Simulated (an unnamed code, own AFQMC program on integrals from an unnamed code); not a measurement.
# VH2ClO2 (singlet): quantum Monte Carlo beside coupled cluster as a fragment species, def2-SVP, part 2 of 3

unnamed code, Gaussian basis, and an in-house AFQMC program on its integrals; all values are calculated; def2-SVP, frozen cores. The steps go on from the part before.

### Step 11. PBE0 (unrestricted)

in.yaml

```yaml
crystal:
  periodic: [false, false, false]
  atoms:
    - {symbol: V, position_ang: [0.378514, -0.346690, -0.469306]}
    - {symbol: O, position_ang: [1.827324, -0.391608, 0.436602]}
    - {symbol: O, position_ang: [-0.979598, -1.315849, -0.058243]}
    - {symbol: Cl, position_ang: [0.258931, 0.964031, -2.187931]}
    - {symbol: H, position_ang: [2.731421, -0.166069, 0.671345]}
    - {symbol: H, position_ang: [-1.367292, -1.972214, 0.525834]}
basis:
  gaussian: {orbitals: def2-TZVP}
magnetization: {spin_polarized: true, initial_magnetization: 0}
hamiltonian: {xc: {name: PBE0}}
output: {orbitals: {seedname: orbitals}}
```

Command:

```console
> dft run in.yaml --threads 1 --pin off --events-out ev --progress --plain --max-ram 16896MiB --backend cuda --devices 0, --max-vram 18GiB
```

What it wrote, shortened:

```text
Functional definition: PBE0
  name "PBE0"
  cite "Adamo & Barone, J. Chem. Phys. 110, 6158 (1999) doi:10.1063/1.478522"
  cite "Perdew, Burke & Ernzerhof, Phys. Rev. Lett. 77, 3865 (1996) doi:10.1103/PhysRevLett.77.3865"
  parent pbe
[...]
1165 factors; their error is unknown
[...]
mean field -42328.23573636 eV, -1555.5339722026 hartree, gradient 5.0e-6 eV, S^2 0.930877; 10 other end points of the search recorded, 0 dependent functions left out
reference -42328.23577044 eV, -1555.5339734550 hartree; 29, 29 occupied and 127, 127 virtual orbitals, 1165 factors
Total energy: -42328.23577044 eV, -1555.5339734550 hartree
```

It took 13 s on 1 × NVIDIA H100 80GB HBM3 with 1 thread of AMD EPYC 7R13 (Zen 3), shared host; peak host memory 2.2 GiB.

From the report: ⟨S²⟩ of the determinant 0.931 (pure singlet: 0.00). The determinant is far from a pure spin state, so its energy mixes those of several spin states (harmless only where they are near-degenerate, as at dissociation).

### Step 12. B3LYP (unrestricted)

Changes to in.yaml since step 11:

```diff
@@ -12,3 +12,2 @@
 magnetization: {spin_polarized: true, initial_magnetization: 0}
-hamiltonian: {xc: {name: PBE0}}
-output: {orbitals: {seedname: orbitals}}
+hamiltonian: {xc: {name: B3LYP}}
```

Launched as before.

What it wrote, shortened:

```text
Functional definition: B3LYP
  name "B3LYP"
  cite "Stephens, Devlin, Chabalowski & Frisch, J. Phys. Chem. 98, 11623 (1994) doi:10.1021/j100096a001"
  cite "Becke, Phys. Rev. A 38, 3098 (1988) doi:10.1103/PhysRevA.38.3098"
  cite "Lee, Yang & Parr, Phys. Rev. B 37, 785 (1988) doi:10.1103/PhysRevB.37.785"
  cite "Vosko, Wilk & Nusair, Can. J. Phys. 58, 1200 (1980) doi:10.1139/p80-159"
[...]
1130 factors; their error is unknown
[...]
mean field -42343.51321564 eV, -1556.0954092105 hartree, gradient 6.6e-6 eV, S^2 0.886459; 10 other end points of the search recorded, 0 dependent functions left out
reference -42343.51346526 eV, -1556.0954183841 hartree; 29, 29 occupied and 127, 127 virtual orbitals, 1130 factors
Total energy: -42343.51346526 eV, -1556.0954183841 hartree
```

It took 11 s on 1 × NVIDIA H100 80GB HBM3 with 1 thread of AMD EPYC 7R13 (Zen 3), shared host; peak host memory 2.2 GiB.

From the report: ⟨S²⟩ of the determinant 0.886 (pure singlet: 0.00). The determinant is far from a pure spin state, so its energy mixes those of several spin states (harmless only where they are near-degenerate, as at dissociation).

### Step 13. B3LYP (unrestricted)

Changes to in.yaml since step 12:

```diff
@@ -10,3 +10,3 @@
 basis:
-  gaussian: {orbitals: def2-TZVP}
+  gaussian: {orbitals: def2-SVP}
 magnetization: {spin_polarized: true, initial_magnetization: 0}
```

Command:

```console
> dft run in.yaml --threads 1 --pin off --events-out ev --progress --plain --max-ram 5632MiB --backend cpu
```

What it wrote, shortened:

```text
Functional definition: B3LYP
  name "B3LYP"
  cite "Stephens, Devlin, Chabalowski & Frisch, J. Phys. Chem. 98, 11623 (1994) doi:10.1021/j100096a001"
  cite "Becke, Phys. Rev. A 38, 3098 (1988) doi:10.1103/PhysRevA.38.3098"
  cite "Lee, Yang & Parr, Phys. Rev. B 37, 785 (1988) doi:10.1103/PhysRevB.37.785"
  cite "Vosko, Wilk & Nusair, Can. J. Phys. 58, 1200 (1980) doi:10.1139/p80-159"
[...]
874 factors; integrals over basis functions are off by at most 7.4e-4 eV
[...]
mean field -42330.43571783 eV, -1555.6148200303 hartree, gradient 9.1e-6 eV, S^2 0.888140; 10 other end points of the search recorded, 0 dependent functions left out
reference -42330.43601233 eV, -1555.6148308532 hartree; 29, 29 occupied and 58, 58 virtual orbitals, 874 factors
Total energy: -42330.43601233 eV, -1555.6148308532 hartree
```

Wall time 28 s (1 thread of AMD EPYC 7R13 (Zen 3), shared host); peak memory 2.2 GiB.

From the report: ⟨S²⟩ of the determinant 0.888 (pure singlet: 0.00). The determinant is far from a pure spin state, so its energy mixes those of several spin states (harmless only where they are near-degenerate, as at dissociation).

### Step 14. wB97M-V (unrestricted)

Changes to in.yaml since step 13:

```diff
@@ -10,4 +10,5 @@
 basis:
-  gaussian: {orbitals: def2-SVP}
+  gaussian: {orbitals: def2-TZVP}
 magnetization: {spin_polarized: true, initial_magnetization: 0}
-hamiltonian: {xc: {name: B3LYP}}
+hamiltonian: {xc: {name: wB97M-V}}
+output: {orbitals: {seedname: orbitals}}
```

Command:

```console
> dft run in.yaml --threads 1 --pin off --events-out ev --progress --plain --max-ram 16896MiB --backend cuda --devices 0, --max-vram 18GiB
```

What it wrote, shortened:

```text
Functional definition: wB97M-V
  name "wB97M-V"
  cite "Mardirossian & Head-Gordon, J. Chem. Phys. 144, 214110 (2016) doi:10.1063/1.4952647"
  cite "Becke, J. Chem. Phys. 107, 8554 (1997) doi:10.1063/1.475007"
  cite "Vydrov & Van Voorhis, J. Chem. Phys. 133, 244103 (2010) doi:10.1063/1.3521275"
  # Of w^i u^j: cxij and so on, Table III.
[...]
  gx(w, u) = 1 - cx + cx01*u + cx10*w
[...]
      + integral(e_c_pw_mod_opposite_spin*gos(b97_w_opposite, b97_u_opposite)) + vv10(b, c)
1106 factors; their error is unknown
210 factors; integrals over basis functions are off by at most 4.2e-5 eV
[...]
mean field -42338.69985790 eV, -1555.9185215761 hartree, gradient 3.3e-6 eV, S^2 0.831089; 9 other end points of the search recorded, 0 dependent functions left out
reference -42338.69991191 eV, -1555.9185235612 hartree; 29, 29 occupied and 127, 127 virtual orbitals, 1106 factors
Total energy: -42338.69991191 eV, -1555.9185235612 hartree
```

Wall time 23 s (1 × NVIDIA H100 80GB HBM3 with 1 thread of AMD EPYC 7R13 (Zen 3), shared host); peak host memory 2.2 GiB.

From the report: ⟨S²⟩ of the determinant 0.831 (pure singlet: 0.00). The determinant is far from a pure spin state, so its energy mixes those of several spin states (harmless only where they are near-degenerate, as at dissociation).

### Step 15. B2PLYP (unrestricted)

Changes to in.yaml since step 14:

```diff
@@ -12,3 +12,3 @@
 magnetization: {spin_polarized: true, initial_magnetization: 0}
-hamiltonian: {xc: {name: wB97M-V}}
-output: {orbitals: {seedname: orbitals}}
+hamiltonian: {xc: {name: B2PLYP}}
+correlation: {electrons: outside_noble_gas}
```

Launched as before.

What it wrote, shortened:

```text
Functional definition: B2PLYP
  name "B2PLYP"
  cite "Grimme, J. Chem. Phys. 124, 034108 (2006) doi:10.1063/1.2148954"
  cite "Becke, Phys. Rev. A 38, 3098 (1988) doi:10.1103/PhysRevA.38.3098"
  cite "Lee, Yang & Parr, Phys. Rev. B 37, 785 (1988) doi:10.1103/PhysRevB.37.785"
[...]
1121 factors; integrals over basis functions are off by at most 1.1e-3 eV
[...]
mean field -42321.56545011 eV, -1555.2888437040 hartree, gradient 2.7e-6 eV, S^2 0.956225; 10 other end points of the search recorded, 0 dependent functions left out
16 core orbitals not correlated: weight in the atoms' cores, before any rotation towards them, 0.993 or more for the frozen orbitals, at most 0.004 for the correlated occupied ones
reference -42321.56560146 eV, -1555.2888492663 hartree; 13, 13 occupied and 127, 127 virtual orbitals, 1121 factors
second order -27.55351199 eV of doubles, -0.00000000 eV of singles
Total energy: -42329.00504970 eV, -1555.5622439463 hartree
```

Run time: 20 s. Hardware: 1 × NVIDIA H100 80GB HBM3 with 1 thread of AMD EPYC 7R13 (Zen 3), shared host; peak host memory 2.2 GiB.

From the report: ⟨S²⟩ of the determinant 0.956 (pure singlet: 0.00). The determinant is far from a pure spin state, so its energy mixes those of several spin states (harmless only where they are near-degenerate, as at dissociation).

### Step 16. wB97M-V (unrestricted)

Changes to in.yaml since step 15:

```diff
@@ -10,5 +10,5 @@
 basis:
-  gaussian: {orbitals: def2-TZVP}
+  gaussian: {orbitals: def2-SVP}
 magnetization: {spin_polarized: true, initial_magnetization: 0}
-hamiltonian: {xc: {name: B2PLYP}}
-correlation: {electrons: outside_noble_gas}
+hamiltonian: {xc: {name: wB97M-V}}
+output: {orbitals: {seedname: orbitals}}
```

Command:

```console
> dft run in.yaml --threads 1 --pin off --events-out ev --progress --plain --max-ram 5632MiB --backend cpu
```

What it wrote, shortened:

```text
Functional definition: wB97M-V
  name "wB97M-V"
  cite "Mardirossian & Head-Gordon, J. Chem. Phys. 144, 214110 (2016) doi:10.1063/1.4952647"
  cite "Becke, J. Chem. Phys. 107, 8554 (1997) doi:10.1063/1.475007"
  cite "Vydrov & Van Voorhis, J. Chem. Phys. 133, 244103 (2010) doi:10.1063/1.3521275"
  # Of w^i u^j: cxij and so on, Table III.
[...]
  gx(w, u) = 1 - cx + cx01*u + cx10*w
[...]
874 factors; integrals over basis functions are off by at most 7.4e-4 eV
174 factors; integrals over basis functions are off by at most 1.3e-4 eV
[...]
mean field -42325.76338674 eV, -1555.4431150299 hartree, gradient 6.9e-6 eV, S^2 0.837916; 10 other end points of the search recorded, 0 dependent functions left out
reference -42325.76347740 eV, -1555.4431183615 hartree; 29, 29 occupied and 58, 58 virtual orbitals, 874 factors
Total energy: -42325.76347740 eV, -1555.4431183615 hartree
```

Wall time 98 s (1 thread of AMD EPYC 7R13 (Zen 3), shared host); peak memory 2.2 GiB.

From the report: ⟨S²⟩ of the determinant 0.838 (pure singlet: 0.00). The determinant is far from a pure spin state, so its energy mixes those of several spin states (harmless only where they are near-degenerate, as at dissociation).

### Step 17. B2PLYP (unrestricted)

Changes to in.yaml since step 16:

```diff
@@ -12,3 +12,3 @@
 magnetization: {spin_polarized: true, initial_magnetization: 0}
-hamiltonian: {xc: {name: wB97M-V}}
-output: {orbitals: {seedname: orbitals}}
+hamiltonian: {xc: {name: B2PLYP}}
+correlation: {electrons: outside_noble_gas}
```

The command is unchanged.

What it wrote, shortened:

```text
Functional definition: B2PLYP
  name "B2PLYP"
  cite "Grimme, J. Chem. Phys. 124, 034108 (2006) doi:10.1063/1.2148954"
  cite "Becke, Phys. Rev. A 38, 3098 (1988) doi:10.1103/PhysRevA.38.3098"
  cite "Lee, Yang & Parr, Phys. Rev. B 37, 785 (1988) doi:10.1103/PhysRevB.37.785"
[...]
874 factors; integrals over basis functions are off by at most 7.4e-4 eV
[...]
mean field -42308.58124975 eV, -1554.8116831418 hartree, gradient 2.3e-6 eV, S^2 0.958451; 12 other end points of the search recorded, 0 dependent functions left out
16 core orbitals not correlated: weight in the atoms' cores, before any rotation towards them, 0.994 or more for the frozen orbitals, at most 0.004 for the correlated occupied ones
reference -42308.58143569 eV, -1554.8116899752 hartree; 13, 13 occupied and 58, 58 virtual orbitals, 874 factors
second order -21.78011206 eV of doubles, -0.00000000 eV of singles
Total energy: -42314.46206595 eV, -1555.0277991511 hartree
```

Wall time 47 s (1 thread of AMD EPYC 7R13 (Zen 3), shared host); peak memory 2.2 GiB.

From the report: ⟨S²⟩ of the determinant 0.958 (pure singlet: 0.00). The determinant is far from a pure spin state, so its energy mixes those of several spin states (harmless only where they are near-degenerate, as at dissociation).

### Step 18. Phaseless AFQMC, CISD trial on RHF

It reads the integrals that the CCSD(T) run on this determinant wrote.

Command:

```console
> afqmc ham --method phaseless --trial cisd --walkers 4000 --populations 20 --least-time 60 --time-step 0.005 --steps-per-block 50 --equilibration-blocks 40 --max-blocks 4000 --target-error 0.0003 --factor-cut 1e-05 --seed 2416 --release-times 0.24,0.48,0.8,1.2 --release-step 0.04 --release-every 5 --taylor-order 6
```

What it wrote:

```text
orbitals 71  electrons 13 13  factors 610 of 874
reference energy -1552.96515158 Eh
CCSD correlation -0.65623875 Eh in 25 cycles, weight of the determinant in the CISD state 0.7609
energy of the start -1553.621379 Eh
 block  time / (1/Eh)  mean weight  energy / Eh
     1     0.250  0.9995  -1553.601108
     2     0.500  1.0004  -1553.614438
     3     0.750  0.9997  -1553.623967
     4     1.000  0.9998  -1553.630076
     5     1.250  1.0001  -1553.633719
     6     1.500  0.9995  -1553.637120
     7     1.750  0.9996  -1553.640218
     8     2.000  0.9999  -1553.643303
     9     2.250  0.9994  -1553.644517
    10     2.500  1.0002  -1553.647185
    11     2.750  1.0000  -1553.644775
    16     4.000  1.0004  -1553.651438
    21     5.250  1.0001  -1553.648601
    26     6.500  1.0001  -1553.653142
    31     7.750  1.0000  -1553.652247
    36     9.000  0.9997  -1553.653760
    41    10.250  0.9994  -1553.655886
    46    11.500  1.0001  -1553.650866
    51    12.750  1.0003  -1553.654075
    56    14.000  1.0002  -1553.654319
    61    15.250  0.9998  -1553.653832
    66    16.500  1.0000  -1553.653792
    71    17.750  0.9999  -1553.656594
    76    19.000  0.9998  -1553.650514
    81    20.250  1.0003  -1553.652551
    86    21.500  0.9997  -1553.657886
    91    22.750  1.0000  -1553.648414
    96    24.000  1.0001  -1553.653602
   101    25.250  1.0000  -1553.656861
   106    26.500  1.0000  -1553.656293
   111    27.750  1.0003  -1553.656118
   116    29.000  0.9997  -1553.649790
   121    30.250  0.9999  -1553.653804
   126    31.500  0.9999  -1553.655975
   131    32.750  1.0003  -1553.651504
   136    34.000  0.9995  -1553.656403
   141    35.250  1.0001  -1553.649516
   146    36.500  1.0003  -1553.652577
   151    37.750  0.9996  -1553.654426
   156    39.000  0.9991  -1553.643721
   161    40.250  0.9996  -1553.652780
   166    41.500  0.9995  -1553.650394
   171    42.750  0.9997  -1553.655779
   176    44.000  0.9998  -1553.652173
   181    45.250  0.9996  -1553.651504
   186    46.500  1.0000  -1553.651034
   191    47.750  1.0002  -1553.647346
   196    49.000  1.0005  -1553.652325
   201    50.250  1.0001  -1553.652103
   206    51.500  1.0004  -1553.654607
error from the spread of 20 populations
released: time / (1/Eh)  energy / Eh  error  mean overlap
  0.24  -1553.653706  0.000313  0.9968
  0.48  -1553.653690  0.000584  0.9967
  0.80  -1553.653756  0.000509  0.9952
  1.20  -1553.654418  0.001002  0.9874
energy -1553.652661 +/- 0.000292 Eh
```

Energy -42277.0426 ± 0.0079 eV. Caveats: constraint bias not in the error.

### Step 19. UHF

Changes to in.yaml since step 17:

```diff
@@ -12,3 +12,3 @@
 magnetization: {spin_polarized: true, initial_magnetization: 0}
-hamiltonian: {xc: {name: B2PLYP}}
-correlation: {electrons: outside_noble_gas}
+hamiltonian: {xc: hf}
+output: {orbitals: {seedname: orbitals}}
```

Command:

```console
> dft run in.yaml --threads 1 --pin off --events-out ev --progress --plain --max-ram 16896MiB --backend cuda --devices 0, --max-vram 18GiB
```

What it wrote, shortened:

```text
Functional definition: HF
  name "HF"
  cite "Fock, Z. Phys. 61, 126 (1930) doi:10.1007/BF01340294"
  parent pbe
[...]
874 factors; integrals over basis functions are off by at most 7.4e-4 eV
[...]
mean field -42259.17567754 eV, -1552.9960618514 hartree, gradient 5.0e-6 eV, S^2 1.005737; 7 other end points of the search recorded, 0 dependent functions left out
reference -42259.17567754 eV, -1552.9960618514 hartree; 29, 29 occupied and 58, 58 virtual orbitals, 874 factors
Total energy: -42259.17567754 eV, -1552.9960618514 hartree
```

It took 12 s on 1 × NVIDIA H100 80GB HBM3 with 1 thread of AMD EPYC 7R13 (Zen 3), shared host; peak host memory 2.2 GiB.

From the report: ⟨S²⟩ of the determinant 1.006 (pure singlet: 0.00). The determinant is far from a pure spin state, so its energy mixes those of several spin states (harmless only where they are near-degenerate, as at dissociation).

(Continued in part 3 of 3.)
